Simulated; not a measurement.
# Ge2 (triplet): correlated methods under varied settings

What do other methods and options give for Ge2 (triplet) at this geometry, and how long do they take?

Method: the settings change from run to run; program: unnamed code, Gaussian basis.

20 further runs of the same task are left out: 11 that didn't finish, 9 set aside as unsound or not needed. Runs told in other sessions of the task aren't counted.

### Step 1. The geometry

The geometry is a PBE0/def2-TZVPD stationary point (not a proven minimum) of the parent state, kept for this charge and spin. No spin-orbit coupling is included. The filled d shell of Ge may be among the frozen orbitals whatever the setting's name suggests.

2 atoms, charge 0, spin multiplicity 3.

Atoms are counted from 1 here; the program's logs count them from 0.

Bond lengths: Ge1–Ge2 2.526 Å.

### Step 2. CCSDT/aug-cc-pVDZ

Contents of in.yaml:

```yaml
crystal:
  periodic: [false, false, false]
  atoms:
    - {symbol: Ge, position_ang: [0.000000, 0.000000, 0.000000]}
    - {symbol: Ge, position_ang: [0.000000, 0.000000, 2.525800]}
basis:
  gaussian: {orbitals: aug-cc-pVDZ}
magnetization: {spin_polarized: true, initial_magnetization: 2}
hamiltonian: {xc: {name: PBE}}
correlation: {method: ccsdt, electrons: outside_noble_gas}
scf: {omitted_lower_state_checks: [cluster_reference]}
```

Command:

```bash
> dft run in.yaml --threads 1 --pin off --events-out ev --progress --plain --max-ram 2393MiB
```

Output, cut to the lines that bear on the results:

```text
Functional definition: PBE
  name "PBE"
  cite "Perdew, Burke & Ernzerhof, Phys. Rev. Lett. 77, 3865 (1996) doi:10.1103/PhysRevLett.77.3865"
  parent pbe
[...]
1296 factors; integrals over basis functions are off by at most 1.4e-7 eV
[...]
mean field -113016.04436867 eV, -4153.2630255223 hartree, gradient 7.4e-6 eV, S^2 2.003120; 10 other end points of the search recorded, 0 dependent functions left out
28 core orbitals not correlated: weight in the atoms' cores, before any rotation towards them, 0.999 or more for the frozen orbitals, at most 0.000 for the correlated occupied ones
reference -112943.43923924 eV, -4150.5948362294 hartree; 5, 3 occupied and 39, 41 virtual orbitals, 1296 factors
second order -3.71857468 eV of doubles, -0.25827805 eV of singles
cycle   1  -4.32450598 eV  change   -3.5e-1 eV  update   8.9e-2
[...]
cycle  17  -4.79713252 eV  change    9.6e-8 eV  update   2.3e-7
Total energy: -112948.23637176 eV, -4150.7711275979 hartree
Checks for a lower state left out: cluster_reference
```

It took 25 s on 1 thread of Intel Xeon Platinum 8259CL at 2.50GHz, shared host; peak memory 0.3 GiB.

From the report: ⟨S²⟩ of the determinant 2.003 (pure triplet: 2.00); correlation -4.7971 eV; T1 0.024; largest double amplitude 0.13. The orbitals are Kohn-Sham ones, so correlation energy and T1 don't compare with those on Hartree-Fock orbitals.

### Step 3. HF (ROHF)/STO-3G

Contents of in.yaml:

```yaml
crystal:
  periodic: [false, false, false]
  atoms:
    - {symbol: Ge, position_ang: [0.000000, 0.000000, 0.000000]}
    - {symbol: Ge, position_ang: [0.000000, 0.000000, 2.525800]}
basis:
  gaussian: {orbitals: STO-3G}
magnetization: {spin_polarized: false, initial_magnetization: 2}
hamiltonian: {xc: hf}
output: {forces: true, orbitals: {seedname: orbitals}}
```

Launched as before.

Output, cut to the lines that bear on the results:

```text
Functional definition: HF
  name "HF"
  cite "Fock, Z. Phys. 61, 126 (1930) doi:10.1007/BF01340294"
  parent pbe
[...]
344 factors; integrals over basis functions are off by at most 1.0e-5 eV
[...]
mean field -111657.78593077 eV, -4103.3479485902 hartree, gradient 7.4e-6 eV, S^2 2.000000; 7 other end points of the search recorded, 0 dependent functions left out
[...]
reference -111657.78593077 eV, -4103.3479485902 hartree; 33, 31 occupied and 3, 5 virtual orbitals, 344 factors
Total energy: -111657.78593077 eV, -4103.3479485902 hartree
Atom 0 at     0.000000     0.000000     0.000000 Å, force    -0.000000     0.000000     2.667277 eV/Å
Atom 1 at     0.000000     0.000000     2.525800 Å, force     0.000000    -0.000000    -2.667277 eV/Å
Dipole moment:    -0.000000    -0.000000    -0.000000 e Å
```

Run time: 3 s. Hardware: 1 thread of Intel Xeon Platinum 8259CL at 2.50GHz, shared host.

### Step 4. CCSD on ROHF/aug-cc-pVDZ

Contents of in.yaml:

```yaml
crystal:
  periodic: [false, false, false]
  atoms:
    - {symbol: Ge, position_ang: [0.000000, 0.000000, 0.000000]}
    - {symbol: Ge, position_ang: [0.000000, 0.000000, 2.525800]}
basis:
  gaussian: {orbitals: aug-cc-pVDZ}
magnetization: {spin_polarized: false, initial_magnetization: 2}
correlation: {method: ccsd, electrons: outside_noble_gas}
scf: {lower_state_search: light}
output: {forces: true}
```

The command is unchanged.

Output, cut to the lines that bear on the results:

```text
Functional definition: HF
  name "HF"
  cite "Fock, Z. Phys. 61, 126 (1930) doi:10.1007/BF01340294"
  parent pbe
[...]
823 factors; integrals over basis functions are off by at most 6.1e-4 eV
[...]
mean field -112944.26846718 eV, -4150.6253097941 hartree, gradient 5.9e-6 eV, S^2 2.000000; 15 other end points of the search recorded, 0 dependent functions left out
[...]
determinant -112944.26846718 eV, -4150.6253097941 hartree, with singles and doubles -112948.53123696 eV, -4150.7819636941 hartree
determinant -112943.45329433 eV, -4150.5953527442 hartree, with singles and doubles -112948.18130617 eV, -4150.7691039748 hartree
determinant -112942.81464113 eV, -4150.5718826720 hartree, with singles and doubles -112946.73302915 eV, -4150.7158807761 hartree
determinant -112941.64217395 eV, -4150.5287952982 hartree, with singles and doubles -112945.91883778 eV, -4150.6859597948 hartree
[...]
determinant -112944.26846718 eV, -4150.6253097941 hartree, with singles and doubles -112948.52622131 eV, -4150.7817793723 hartree
determinant -112943.45329433 eV, -4150.5953527442 hartree, with singles and doubles -112948.17631592 eV, -4150.7689205864 hartree
28 core orbitals not correlated: weight in the atoms' cores, before any rotation towards them, 1.000 or more for the frozen orbitals, at most 0.000 for the correlated occupied ones
reference -112944.26846718 eV, -4150.6253097941 hartree; 5, 3 occupied and 39, 41 virtual orbitals, 823 factors
second order -3.47100384 eV of doubles, -0.04387290 eV of singles
cycle   1  -4.25775381 eV  change    3.2e-7 eV  update   1.6e-6
[...]
cycle   4  -4.25775373 eV  change    1.7e-8 eV  update   9.1e-8
[...]
Total energy: -112948.52622092 eV, -4150.7817793578 hartree
Atom 0 at     0.000000     0.000000     0.000000 Å, force     0.000000    -0.000000     1.038337 eV/Å
Atom 1 at     0.000000     0.000000     2.525800 Å, force    -0.000000     0.000000    -1.038337 eV/Å
Dipole moment:     0.000000     0.000000    -0.000000 e Å
```

It took 52 s on 1 thread of Intel Xeon Platinum 8259CL at 2.50GHz, shared host.

From the report: correlation -4.2578 eV; T1 0.020; largest double amplitude 0.10.

### Step 5. CISD/def2-SVPD

Contents of in.yaml:

```yaml
crystal:
  periodic: [false, false, false]
  atoms:
    - {symbol: Ge, position_ang: [0.000000, 0.000000, 0.000000]}
    - {symbol: Ge, position_ang: [0.000000, 0.000000, 2.525800]}
basis:
  gaussian: {orbitals: def2-SVPD}
magnetization: {spin_polarized: false, initial_magnetization: 2}
correlation: {active_space: {ras: {orbitals: [3, 2, 43], electrons: 8, max_holes: 2, max_particles: 2}, fixed_orbitals: true}}
accuracy: high
```

The command is unchanged.

Output:

```text
Functional definition: HF
  name "HF"
  cite "Fock, Z. Phys. 61, 126 (1930) doi:10.1007/BF01340294"
  parent pbe
  exchange = exact_x
  correlation = 0
1275 factors; integrals over basis functions are off by at most 3.8e-9 eV
mean field evaluation 1: about -112931.1979 eV, gradient 4.7e0 eV
mean field evaluation 2: about -112931.2640 eV, gradient 5.0e0 eV
mean field evaluation 4: about -112931.5408 eV, gradient 6.5e-1 eV
mean field evaluation 8: about -112931.5463 eV, gradient 1.9e-1 eV
mean field evaluation 16: about -112931.5464 eV, gradient 1.2e-8 eV
mean field evaluation 32: about -112930.7687 eV, gradient 5.6e-1 eV
mean field evaluation 64: about -112931.4314 eV, gradient 1.1e0 eV
mean field evaluation 96: about -112931.4724 eV, gradient 1.1e0 eV
mean field -112931.54642242 eV, -4150.1577832725 hartree, gradient 1.1e-8 eV, S^2 2.000000; 12 other end points of the search recorded, 0 dependent functions left out
reference -112931.54642242 eV, -4150.1577832725 hartree; 33, 31 occupied and 43, 45 virtual orbitals, 1275 factors
state -112935.55502405 eV, -4150.3050966652 hartree
Total energy: -112935.55502405 eV, -4150.3050966652 hartree
```

Wall time 17 s (1 thread of Intel Xeon Platinum 8259CL at 2.50GHz, shared host); peak memory 0.25 GiB.

From the report: 19,968 determinants.

### Step 6. CCSD on UHF/6-31G

Contents of in.yaml:

```yaml
crystal:
  periodic: [false, false, false]
  atoms:
    - {symbol: Ge, position_ang: [0.000000, 0.000000, 0.000000]}
    - {symbol: Ge, position_ang: [0.000000, 0.000000, 2.525800]}
basis:
  gaussian: {orbitals: 6-31G}
magnetization: {spin_polarized: true, initial_magnetization: 2}
correlation: {method: ccsd, electrons: valence, diis_vectors: 1}
output: {forces: true}
```

Launched as before.

Output, cut to the lines that bear on the results:

```text
Functional definition: HF
  name "HF"
  cite "Fock, Z. Phys. 61, 126 (1930) doi:10.1007/BF01340294"
  parent pbe
[...]
504 factors; integrals over basis functions are off by at most 5.3e-4 eV
[...]
mean field -112927.39834933 eV, -4150.0053443980 hartree, gradient 2.4e-6 eV, S^2 2.727579; 32 other end points of the search recorded, 0 dependent functions left out
determinant -112927.39834933 eV, -4150.0053443980 hartree, with singles and doubles -112937.58658591 eV, -4150.3797551866 hartree
determinant -112927.38682108 eV, -4150.0049207426 hartree, with singles and doubles -112937.69744303 eV, -4150.3838291105 hartree
determinant -112927.37942784 eV, -4150.0046490463 hartree, with singles and doubles -112937.69575635 eV, -4150.3837671262 hartree
determinant -112926.38596727 eV, -4149.9681400437 hartree, with singles and doubles -112936.15203180 eV, -4150.3270362954 hartree
[...]
determinant -112927.38682108 eV, -4150.0049207426 hartree, with singles and doubles -112937.69544410 eV, -4150.3837556514 hartree
determinant -112927.37942784 eV, -4150.0046490463 hartree, with singles and doubles -112937.69536317 eV, -4150.3837526773 hartree
18 core orbitals not correlated: weight in the atoms' cores, before any rotation towards them, 1.000 or more for the frozen orbitals, at most 0.000 for the correlated occupied ones
reference -112927.37942784 eV, -4150.0046490463 hartree; 15, 13 occupied and 25, 27 virtual orbitals, 504 factors
second order -10.57944317 eV of doubles, -0.00000000 eV of singles
cycle   1  -10.31593440 eV  change    9.3e-7 eV  update   1.6e-6
[...]
Total energy: -112937.69536225 eV, -4150.3837526432 hartree
Atom 0 at     0.000000     0.000000     0.000000 Å, force     0.000000     0.000000     0.377072 eV/Å
Atom 1 at     0.000000     0.000000     2.525800 Å, force     0.000000    -0.000000    -0.377072 eV/Å
Dipole moment:     0.000000     0.000000     0.000000 e Å
```

Wall time 72 s (1 thread of Intel Xeon Platinum 8259CL at 2.50GHz, shared host).

From the report: ⟨S²⟩ of the determinant 2.005 (pure triplet: 2.00); correlation -10.3159 eV; T1 0.008; largest double amplitude 0.13.

### Step 7. BCCD(T)/aug-cc-pVDZ

Contents of in.yaml:

```yaml
crystal:
  periodic: [false, false, false]
  atoms:
    - {symbol: Ge, position_ang: [0.000000, 0.000000, 0.000000]}
    - {symbol: Ge, position_ang: [0.000000, 0.000000, 2.525800]}
basis:
  gaussian: {orbitals: aug-cc-pVDZ}
magnetization: {spin_polarized: false, initial_magnetization: 2}
hamiltonian: {xc: {name: r2SCAN}}
correlation: {method: bccd_t, electrons: outside_noble_gas}
```

Same command.

Output, cut to the lines that bear on the results:

```text
Functional definition: r2SCAN
  name "r2SCAN"
  cite "Furness, Kaplan, Ning, Perdew & Sun, J. Phys. Chem. Lett. 11, 8208 (2020) doi:10.1021/acs.jpclett.0c02405"
  cite "Furness, Kaplan, Ning, Perdew & Sun, J. Phys. Chem. Lett. 11, 9248 (2020) doi:10.1021/acs.jpclett.0c03077"
  parent r2scan
[...]
823 factors; integrals over basis functions are off by at most 6.1e-4 eV
[...]
mean field -113032.17240503 eV, -4153.8557199266 hartree, gradient 7.9e-7 eV, S^2 2.000000; 9 other end points of the search recorded, 0 dependent functions left out
[...]
28 core orbitals not correlated: weight in the atoms' cores, before any rotation towards them, 0.999 or more for the frozen orbitals, at most 0.000 for the correlated occupied ones
reference -112943.55709686 eV, -4150.5991674170 hartree; 5, 3 occupied and 39, 41 virtual orbitals, 823 factors
second order -3.69999086 eV of doubles, -0.25676993 eV of singles
cycle   1  -4.33661373 eV  change   -3.9e-1 eV  update   6.9e-2
[...]
cycle   9  -4.53008526 eV  change    3.5e-6 eV  update   8.8e-6
perturbative correction -0.22461269 eV, -0.0082543640 hartree
Total energy: -112948.31179480 eV, -4150.7738993436 hartree
```

It took 49 s on 1 thread of Intel Xeon Platinum 8259CL at 2.50GHz, shared host; peak memory 0.3 GiB.

From the report: correlation -4.7547 eV; largest double amplitude 0.10.

### Step 8. The runs in one table

Where basis and cores are those of an earlier UCCSDT(Q)/aug-cc-pVDZ run (-112948.8109 eV), and the records show the same count of frozen orbitals and kind of state, the miss against it is given; a blank cell means that this couldn't be shown.

| level | correlated | functions | energy (eV) | from UCCSDT(Q) (meV) | time |
| --- | --- | --- | --- | --- | --- |
| CCSDT/aug-cc-pVDZ (on PBE orbitals) | outside noble gas | 72 | -112948.2364 | 574.5 | 25 s |
| HF (ROHF)/STO-3G |  | 36 | -111657.7859 |  | 3 s |
| CCSD on ROHF/aug-cc-pVDZ | outside noble gas | 72 | -112948.5262 | 284.7 | 52 s |
| CISD/def2-SVPD | outside noble gas | 76 | -112935.5550 |  | 17 s |
| CCSD on UHF/6-31G | valence | 58 | -112937.6954 |  | 72 s |
| BCCD(T)/aug-cc-pVDZ (on r2SCAN orbitals) | outside noble gas | 72 | -112948.3118 | 499.1 | 49 s |

### Step 9. Results

| quantity | value |
| --- | --- |
| runs | 6 |
| quickest | HF (ROHF)/STO-3G, 3 s |
| slowest | CCSD on UHF/6-31G, 72 s |

**Reading.** Total energies in different bases, with other cores or another treatment of relativity can't be set against each other. «valence» and «outside noble gas» are the program's key words; the logs give how many orbitals each freezes, and for Ga to Kr the 3d shell needn't follow the word's plain sense. CCSD on UHF/6-31G took 24 times as long as HF (ROHF)/STO-3G; the jobs differ in more than the method. Among the correlated runs with a miss given, it spans +285 to +575 meV. Cores frozen from Kohn-Sham orbitals shift the total energy.
